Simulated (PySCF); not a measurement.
**PhCH2CH2F: NMR shifts**

Wanted: the NMR shifts of PhCH2CH2F (`FCCc1ccccc1`), by calculation.

Programs: PySCF 2.14.0, with density-fitted response routines of our own. Each step states its level of theory. These are calculated values for one molecule in the gas phase, unless marked as measured. Atoms are numbered from 0 throughout.

**1. Starting geometry**

18 atoms, charge 0, multiplicity 1; geometry from: GFN2-xTB.

Bonds of the start (Å): F0–C1 1.37, C1–C2 1.53, C2–C3 1.50, C3–C4 1.39, C4–C5 1.38, C5–C6 1.38, C6–C7 1.38, C7–C8 1.38, C8–C3 1.39, C1–H9 1.09, C1–H10 1.09, C2–H11 1.09, C2–H12 1.09, C4–H13 1.08, C5–H14 1.08, C6–H15 1.08, C7–H16 1.08, C8–H17 1.08.

**2. NMR shieldings: PBE0/pcSseg-1**

The job: settings as JSON, then the geometry in Å.

```
{"job": {"kind": "nmr", "xc": "PBE0", "basis": "pcSseg-1"}, "charge": 0, "multiplicity": 1}
F     -3.742422     0.244308     0.358322
C     -2.391172     0.258571     0.607016
C     -1.614647    -0.113928    -0.653898
C     -0.139287    -0.093826    -0.368500
C      0.504954    -1.233192     0.096328
C      1.856750    -1.207582     0.390044
C      2.581073    -0.039794     0.223253
C      1.946842     1.101903    -0.235594
C      0.594814     1.074378    -0.528426
H     -2.141947     1.269801     0.944908
H     -2.209901    -0.458676     1.414300
H     -1.863241     0.600399    -1.441289
H     -1.929495    -1.107924    -0.977725
H     -0.055639    -2.148526     0.222995
H      2.346161    -2.101507     0.747790
H      3.637036    -0.020601     0.447640
H      2.506849     2.015998    -0.367159
H      0.104512     1.966515    -0.891662
```

Method: GIAO PBE0/pcSseg-1 NMR shielding, non-relativistic, gas phase.

What will the session give for the following? 13C shifts against TMS (PBE0/pcSseg-1, means over atoms taken as alike); 1H shifts against TMS (PBE0/pcSseg-1, means over atoms taken as alike); 19F shifts against CFCl3 (PBE0/pcSseg-1). Wanted: 13C shifts against TMS; 1H shifts against TMS; 19F shifts against CFCl3.

As calculated:

| quantity | value |
| --- | --- |
| 13C shifts against TMS (PBE0/pcSseg-1, means over atoms taken as alike) | 141.2, 134.9, 134.5, 132.3, 89.3, 42.8 ppm |
| 1H shifts against TMS (PBE0/pcSseg-1, means over atoms taken as alike) | 7.65, 7.56, 7.54, 4.63, 3.14 ppm |
| 19F shifts against CFCl3 (PBE0/pcSseg-1) | -232.3 ppm |
| measured, and computed on the same scale | F0 δ -216.0, -232.3 ppm |

The one measured 19F shift is missed by -16.3 ppm (computed less measured, unscaled). Vibration, temperature and solvent are missing from the calculation, and it holds one conformer, so part of the miss against the measured shifts is not the functional's. NICS(1)zz of -29 ppm above the planar ring from C3 marks a diatropic (aromatic) ring current.

**Sources of the measured values.**

From G. Saielli, R. Bini, A. Bagno, Computational 19F NMR. 2. Organic compounds, RSC Adv. 2014, ESI (exp. from Berger-Braun-Kalinowski 1994 and Everett 1995): 19F shift of F0 against CFCl3 (phase not stated) -216 ppm.

Cost: the PBE0/pcSseg-1 NMR shielding run behind this (18 atoms in its input) took 31 s on one thread (processor not recorded).
